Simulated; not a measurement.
# LiPt: stress in a strained cell

Aim: deform LiPt (zz strain of +2 %) and compute stress, forces and field gradients with LAPW, PAW and all-electron datasets made for the crystal.

Program: an electronic-structure code. Level of theory: DFT PBEsol, scalar-relativistic. These are calculated values, not measurements.

## (1) The structure to begin with

It takes space group P-6m2 (No. 187, hexagonal). Conventional cell: a = 2.728 Å, b = 2.728 Å, c = 4.226 Å, α = 90.00°, β = 90.00°, γ = 120.00°. Li (site symmetry -6m2) has 6 Pt at 2.64 Å and 6 Li at 2.73 Å as nearest neighbours. Around Pt (site symmetry -6m2) lie 6 Li at 2.64 Å and 6 Pt at 2.73 Å.

Structure file:

```cif
data_structure
_symmetry_space_group_name_H-M 'P 1'
_symmetry_Int_Tables_number 1
_cell_length_a 2.7280
_cell_length_b 2.7280
_cell_length_c 4.2260
_cell_angle_alpha 90.000
_cell_angle_beta 90.000
_cell_angle_gamma 120.000
_cell_volume 27.24
loop_
_atom_site_label
_atom_site_type_symbol
_atom_site_fract_x
_atom_site_fract_y
_atom_site_fract_z
_atom_site_occupancy
Li1 Li 0.00000 0.00000 0.50000 1
Pt1 Pt 0.66667 0.33333 0.00000 1
```

Atoms are numbered in the order of the input: Li1, Pt2.

## (2) After the deformation

Space group P-6m2 before, P-6m2 after.

## (3) LAPW, all electrons

input.yaml reads:

```yaml
crystal:
  lattice:
    - [2.7280011685, 0.0, 0.0]
    - [-1.3640005842, 2.3625183135, 0.0]
    - [0.0, 0.0, 4.31052]
  atoms:
    - { symbol: Li, position: [0.0, 0.0, 0.5] }
    - { symbol: Pt, position: [0.6666666667, 0.3333333333, 0.0] }
kpoints:
  mp_grid: { grid: [17, 17, 10] }
  band_path:
    path:
      - [0.0, 0.0, 0.0]
      - [0.5, 0.0, 0.0]
      - [0.3333333333, 0.3333333333, 0.0]
      - [0.0, 0.0, 0.0]
      - [0.0, 0.0, 0.5]
      - [0.5, 0.0, 0.5]
      - [0.3333333333, 0.3333333333, 0.5]
      - [0.0, 0.0, 0.5]
      - [0.5, 0.0, 0.5]
    npoints: 5
scf:
  occupations: { method: fermi_dirac, width: 0.03 }
hamiltonian:
  xc: pbesol
  pseudopotentials: { kind: all_electron, lapw: { basis_error: 0.0005 } }
output:
  forces: true
  stress: true
  eigenvalues: true
```

Started as:

```sh
> dft run input.yaml --threads 1 --pin off --max-ram 3072MiB --backend cpu --events-out ev --progress --plain --runs-dir out
```

The log of the run:

```text
LAPW: plane waves up to 8.900 Å⁻¹, error target 5.0e-4 eV per atom; small_component_spin mean_spin; Li in spheres of 1.305 Å, 3 of its electrons in bands, Dirac shells []; Pt in spheres of 1.364 Å, 42 of its electrons in bands, Dirac shells []
Engine: dft
Pseudopotentials: kind: all_electron
Pseudopotential: Li, LAPW, valence charge 3, Koelling and Harmon's equation, gaussian nucleus
Pseudopotential: Pt, LAPW, valence charge 42, Koelling and Harmon's equation, gaussian nucleus
Functional definition: PBEsol
  exchange = pbesol_x
  correlation = pbesol_c
Crystal: 2 atoms, lattice volume = 27.781 Å³
Basis set: ecut = 301.7664504552975 eV, 313 PW (Γ), exchange–correlation at level 2
Bands: 27, of which v1, the nominal top of the filled ones, is band 23 counted from 1 (22 counted from 0)
Symmetry: 12 space group operations
Space group: P-6m2 (ITA 187), of the structure as read, at distance tolerance 3.0e-5 Å
k-points: 198 of 2890 (time reversal used)
Non-local potential: Li, projectors of the file, none
Non-local potential: Pt, projectors of the file, none
Initial density: superposition of atomic densities (chi_scale 0.1, normalization cell, long waves kept (reshape's long-wave potential 0.00 eV rms))
Initial wavefunctions: plane waves of lowest kinetic energy (no species holds an atomic orbital)
Functional: x = pbesol(κ = 0.804, μ = 0.12345679012345678), c = pbesol(β = 0.046)
iter 1 solved again at ethr=3.50e-3 eV; its pass at ethr=1.00e-1 eV (dr2=1.58e0 eV) is discarded
SCF iter   1: F=—  HF=-501023.216691 eV  |F-HF|=—  |Δ(HF+E_count)|=         —  Δρ=5.17e-2  dr2=1.58e0  ethr=3.50e-3  ⟨swp⟩=2.0  Hψ=34286  notcnv=0
preconditioner: auto → LDOS  [metal: Δε(μ)=0.026 eV  Ē_g=10.046 eV  σ=0.030 eV  W_gap=0.21  n_scr=10 (ndim 8)  ℏωp=23.4 eV  f_vac=0.119  D(μ)=1.37/eV (n_scr^D=10)  β→1.0]
iter 2 solved again at ethr=6.07e-5 eV; its pass at ethr=3.50e-3 eV (dr2=2.73e-2 eV) is discarded
SCF iter   2: F=—  HF=-501022.598942 eV  |F-HF|=—  |Δ(HF+E_count)|=   6.18e-1  Δρ=1.27e-2  dr2=2.73e-2  ethr=6.07e-5  ⟨swp⟩=2.2  Hψ=27401  notcnv=0
SCF iter   3: F=—  HF=-501022.329210 eV  |F-HF|=—  |Δ(HF+E_count)|=   2.70e-1  Δρ=5.76e-3  dr2=6.81e-3  ethr=6.07e-5  ⟨swp⟩=3.0  Hψ=18201  notcnv=0
SCF iter   4: F=—  HF=-501022.290393 eV  |F-HF|=—  |Δ(HF+E_count)|=         —  Δρ=1.98e-3  dr2=1.07e-3  ethr=1.51e-5  ⟨swp⟩=2.4  Hψ=16388  notcnv=0
the basis was enlarged: its passes take 1.1 MiB over the memory plan, 1 of 1 planned eigensolver slots
SCF iter   5: F=—  HF=-501022.290105 eV  |F-HF|=—  |Δ(HF+E_count)|=   2.88e-4  Δρ=4.50e-4  dr2=7.66e-5  ethr=2.38e-6  ⟨swp⟩=2.0  Hψ=15602  notcnv=0
SCF iter   6: F=—  HF=-501022.290119 eV  |F-HF|=—  |Δ(HF+E_count)|=   1.33e-5  Δρ=8.57e-5  dr2=2.72e-6  ethr=1.70e-7  ⟨swp⟩=2.1  Hψ=15629  notcnv=0
SCF iter   7: F=-501022.290119 eV  HF=-501022.290119 eV  |F-HF|=1.52e-8  |Δ(HF+E_count)|=   5.17e-7  Δρ=1.61e-5  dr2=4.16e-8  ethr=6.05e-9  ⟨swp⟩=3.0  Hψ=15907  notcnv=0
SCF 1 converged in 7 iterations: F = -501022.290119 eV  dr2 = 4.16e-8
NSCF: frozen V_eff on 41 k-points
SCF converged after 7 iterations
Free energy (F): -501022.290119 eV
Harris-Foulkes:  -501022.290119 eV  (|F-HF|=1.52e-8)
Internal energy: -501022.288285 eV  (E = F + TS)
E sigma→0 (E₀):  -501022.289202 eV
Entropy (-TS):   -0.001834 eV (-0.917 meV/atom)
Fermi energy:    16.694309 eV
--- Per-component energies (eV) ---
  E_band       = -3857.996682
  E_kinetic    = 568879.193760
  E_xc         = -9603.138248
  E_electrostatic = -1060298.343797  (all electrons and nuclei)
  E_smearing   = -0.001834  (= −TS)
  E_closure    = -0.000000  (closes the sum)
  E_atoms      = -501012.214437  (free atoms, spherical and without spin; not in F)
  Σ components = -501022.290119   (vs F -501022.290119, Δ=0.00e0)
  Basis errors (estimates in eV, not in F): energy 7.3e-5 per atom: plane waves 5.3e-5 (2.7e-5 summed), levels above the bands 2.1e-169, relativity 3.3e-9, radial functions 2.0e-5, core shells 1.7e-7; eigenvalues (radial functions only) 8.6e-7; not estimated: angular momenta, meshes, grids; target (lapw.basis_error) 5.0e-4; muffin-tin radii Li 1.305 Å, Pt 1.364 Å
--- Forces (eV/Å), atoms counted from 1 ---
  atom   1  Li    -0.00000000     0.00000000     0.00000000
  atom   2  Pt     0.00000000    -0.00000000     0.00000000
  max |Σ_I F_I| component: 5.78e-18 eV/Å
--- Stress (GPa, compression-positive) ---
       -2.795835       0.000000       0.000000
        0.000000      -2.795835       0.000000
        0.000000       0.000000      -3.909176
  P = ⅓ Tr σ = -3.1669 GPa (-31.669 kbar)
--- Band table (eV; the first three rows and the last of 198) ---
  k-point 0: bands = ["-286.3819", "-286.3819", "-286.3268", "-286.3052", "-286.3052", "-81.7523", "-50.3501", "-50.3454", "-50.2659", "-50.2659", "-50.2606", "-50.2555", "-50.2555", "-35.7946", "-35.7946", "-35.7740", "-28.5282", "8.2608", "11.8601", "13.2629", "13.2629", "15.6969", "15.6969", "16.6176", "23.2633", "32.3745", "33.4038"]
  k-point 1: bands = ["-286.3819", "-286.3819", "-286.3268", "-286.3052", "-286.3052", "-81.7523", "-50.3501", "-50.3454", "-50.2659", "-50.2659", "-50.2606", "-50.2555", "-50.2555", "-35.7946", "-35.7946", "-35.7742", "-28.5278", "8.2787", "11.9122", "13.2639", "13.2639", "15.6924", "15.6924", "16.3611", "23.6263", "32.3388", "33.4043"]
  k-point 2: bands = ["-286.3819", "-286.3819", "-286.3268", "-286.3052", "-286.3052", "-81.7523", "-50.3501", "-50.3454", "-50.2659", "-50.2659", "-50.2606", "-50.2555", "-50.2555", "-35.7946", "-35.7946", "-35.7747", "-28.5270", "8.3255", "12.0719", "13.2666", "13.2666", "15.6807", "15.6807", "15.7326", "24.5699", "32.2348", "33.3806"]
  k-point 197: bands = ["-286.3819", "-286.3819", "-286.3268", "-286.3052", "-286.3052", "-81.7207", "-50.3498", "-50.3473", "-50.2653", "-50.2652", "-50.2594", "-50.2571", "-50.2569", "-36.1230", "-36.0699", "-35.7115", "-28.4753", "12.5302", "12.5474", "13.1024", "13.2808", "14.6567", "19.2075", "21.7274", "22.3102", "22.6725", "24.6021"]
```

Run time: 40 s. Hardware: 1 thread of Intel Xeon 6975P-C (Granite Rapids), shared host; peak memory 0.69 GiB.

Result: pressure -3.17 GPa; no gap.

## (4) PAW with frozen cores

input.yaml reads:

```yaml
crystal:
  lattice:
    - [2.7280011685, 0.0, 0.0]
    - [-1.3640005842, 2.3625183135, 0.0]
    - [0.0, 0.0, 4.31052]
  atoms:
    - { symbol: Li, position: [0.0, 0.0, 0.5] }
    - { symbol: Pt, position: [0.6666666667, 0.3333333333, 0.0] }
kpoints:
  mp_grid: { grid: [17, 17, 10] }
scf:
  occupations: { method: fermi_dirac, width: 0.03 }
hamiltonian:
  xc: pbesol
  pseudopotentials: { kind: paw }
output:
  forces: true
  stress: true
  eigenvalues: true
  efg: { contact_densities: true }
```

Started as:

```sh
> dft run input.yaml --threads 1 --pin off --max-ram 3072MiB --backend cpu --events-out ev --progress --plain --runs-dir out
```

The log of the run:

```text
Pt: output.efg is read without spin–orbit coupling, which moves field gradients at and beside such atoms by some per cent and up to a factor of two; PAW files take it under magnetization.noncollinear and magnetization.spin_orbit
[... 1 set-up line as earlier in the session ...]
Pseudopotentials: kind: paw
Pseudopotential: Li, paw, valence charge 3, recommended cutoff 420 eV (normal)
Pseudopotential: Pt, paw, valence charge 18, recommended cutoff 420 eV (normal)
[... 3 set-up lines as earlier in the session ...]
Crystal: 2 atoms, lattice volume = 27.781 Å³
Basis set: ecut = 420 eV, 537 PW (Γ), exchange–correlation on 40×40×60 points (8 copies of the dense FFT grid, shifted against one another)
Bands: 15, of which v1, the nominal top of the filled ones, is band 11 counted from 1 (10 counted from 0)
[... 2 set-up lines as earlier in the session ...]
k-points: 198 of 2890 (time reversal used)
Non-local potential: Li, projectors of the file, l = 0: 3, l = 1: 2, l = 2: 1
Non-local potential: Pt, projectors of the file, l = 0: 3, l = 1: 2, l = 2: 2, l = 3: 1
PAW form: soft (Blöchl's): semilocal exchange-correlation on the pseudo side does not see the compensation charge
PAW frozen core: Pt, regenerated for the run's functional, and the local potential with it (the file was generated under x = pbe(κ = 0.804, μ = 0.2195149727645171), c = pbe(β = 0.06672455060314922))
PAW one-centre angular grid: Li, 110 points (default); XC on 64 Gauss nodes
PAW one-centre angular grid: Pt, 590 points (default); XC on 64 Gauss nodes
Initial density: superposition of atomic densities (neutral atoms: chi_scale 0, normalization atom), corrected by the library's trained network
Initial wavefunctions: pseudopotential atomic-orbital guess
[... 1 set-up line as earlier in the session ...]
SCF iter   1: F=—  HF=-12587.960515 eV  |F-HF|=—  |Δ(HF+E_count)|=         —  Δρ=6.85e-3  dr2=1.12e-2  ethr=1.77e-3  ⟨swp⟩=5.6  Hψ=14334  notcnv=0
preconditioner: auto → none  [metal: Δε(μ)=0.026 eV  Ē_g=10.725 eV  σ=0.030 eV  W_gap=0.21  n_scr=2 (ndim 8)  ℏωp=23.4 eV  f_vac=0.000  D(μ)=0.48/eV (n_scr^D=2)  sad-step TF]
SCF iter   2: F=—  HF=-12587.959124 eV  |F-HF|=—  |Δ(HF+E_count)|=   1.39e-3  Δρ=3.63e-3  dr2=3.57e-3  ethr=5.33e-5  ⟨swp⟩=2.3  Hψ=5616  notcnv=0  defer=46
SCF iter   3: F=—  HF=-12587.958372 eV  |F-HF|=—  |Δ(HF+E_count)|=   7.51e-4  Δρ=2.86e-4  dr2=8.61e-6  ethr=1.70e-5  ⟨swp⟩=2.5  Hψ=4375  notcnv=0  defer=46
SCF iter   4: F=—  HF=-12587.958367 eV  |F-HF|=—  |Δ(HF+E_count)|=   5.66e-6  Δρ=3.94e-5  dr2=5.11e-7  ethr=4.10e-8  ⟨swp⟩=2.5  Hψ=4592  notcnv=0  defer=46
iter 5 did not close the SCF: its close was put off for the readings that it lacked (scf_convergence_deferred on its scf_iter line)
SCF iter   5: F=-12587.958367 eV  HF=-12587.958367 eV  |F-HF|=7.29e-9  |Δ(HF+E_count)|=   4.76e-8  Δρ=7.14e-6  dr2=1.34e-8  ethr=2.43e-9  ⟨swp⟩=1.7  Hψ=3887  notcnv=0  defer=46
SCF iter   6: F=-12587.958367 eV  HF=-12587.958367 eV  |F-HF|=1.82e-12  |Δ(HF+E_count)|=   1.38e-9  Δρ=1.50e-6  dr2=3.16e-10  ethr=6.39e-11  ⟨swp⟩=3.0  Hψ=9676  notcnv=0
SCF 1 converged in 6 iterations: F = -12587.958367 eV  dr2 = 3.16e-10
SCF converged after 6 iterations
Free energy (F): -12587.958367 eV
Harris-Foulkes:  -12587.958367 eV  (|F-HF|=1.82e-12)
Internal energy: -12587.956508 eV  (E = F + TS)
E sigma→0 (E₀):  -12587.957437 eV
Entropy (-TS):   -0.001859 eV (-0.929 meV/atom)
Fermi energy:    13.794944 eV
--- Per-component energies (eV) ---
  E_band       = -351.482988
  E_kinetic    = 660.970525
  E_local      = -2457.529988  (includes V_loc(G=0)·N_el)
  E_nonlocal   = 169.407004
  E_hartree    = 947.943040
  E_xc         = -271.470882
  E_vxc        = -316.844247  (∫ρ·V_xc dr)
  E_paw        = -9336.099347  (= ΣΔE_a)
  E_vpaw       = -303.372165  (= ΣTr[D̂ρ^β])
  E_aug_tail   = 0.000201  (compensation charges beyond the density's cutoff)
  E_ewald      = -2301.464041
  E_core_change = 0.286981  (= ΣΔE_core)
  E_smearing   = -0.001859  (= −TS)
  E_closure    = 0.000000  (closes the sum)
  Σ components = -12587.958367   (vs F -12587.958367, Δ=0.00e0)
--- Forces (eV/Å), atoms counted from 1 ---
  atom   1  Li    -0.00000000     0.00000000     0.00000000
  atom   2  Pt     0.00000000    -0.00000000     0.00000000
  max |Σ_I F_I| component: 3.70e-17 eV/Å
--- Stress (GPa, compression-positive) ---
       -2.755552      -0.000000       0.000000
       -0.000000      -2.755552       0.000000
        0.000000       0.000000      -3.902827
  P = ⅓ Tr σ = -3.1380 GPa (-31.380 kbar)
--- PAW observables at the nuclei: V_zz in 10²¹ V/m², potentials from the cell's mean, atoms counted from 1 ---
  atom   1  Li V_zz =    -0.252756   η = 0.0000   by run symmetry: allowed
            electrostatic potential = -177.515633 V   contact ρ = 93.263520 e/Å³
  atom   2  Pt V_zz =   +19.470921   η = 0.0000   by run symmetry: allowed
            electrostatic potential = -16117.118721 V   contact ρ = 12069442.015409 e/Å³
--- Band table (eV; the first three rows and the last of 198) ---
  k-point 0: bands = ["-84.6590", "-38.7058", "-38.7058", "-38.6714", "-31.4103", "5.3644", "8.9637", "10.3606", "10.3606", "12.8002", "12.8002", "13.7207", "20.3673", "29.4879", "30.5026"]
  k-point 1: bands = ["-84.6590", "-38.7058", "-38.7058", "-38.6716", "-31.4099", "5.3824", "9.0157", "10.3616", "10.3616", "12.7957", "12.7957", "13.4641", "20.7303", "29.4521", "30.5033"]
  k-point 2: bands = ["-84.6590", "-38.7058", "-38.7058", "-38.6721", "-31.4091", "5.4295", "9.1753", "10.3642", "10.3642", "12.7840", "12.7840", "12.8356", "21.6736", "29.3476", "30.4803"]
  k-point 197: bands = ["-84.6273", "-39.0339", "-38.9809", "-38.6089", "-31.3573", "9.6342", "9.6473", "10.2065", "10.3806", "11.7616", "16.3103", "18.8348", "19.4111", "19.7732", "21.7034"]
```

Wall time 3.9 s (1 thread of Intel Xeon 6975P-C (Granite Rapids), shared host); peak memory 0.47 GiB.

Read from it: pressure -3.14 GPa; no gap; Vzz Li1 -0.25 (η = 0.00), Pt2 19.47 (η = 0.00) (10²¹ V/m²).

(Part 1 of 2 ends here.)
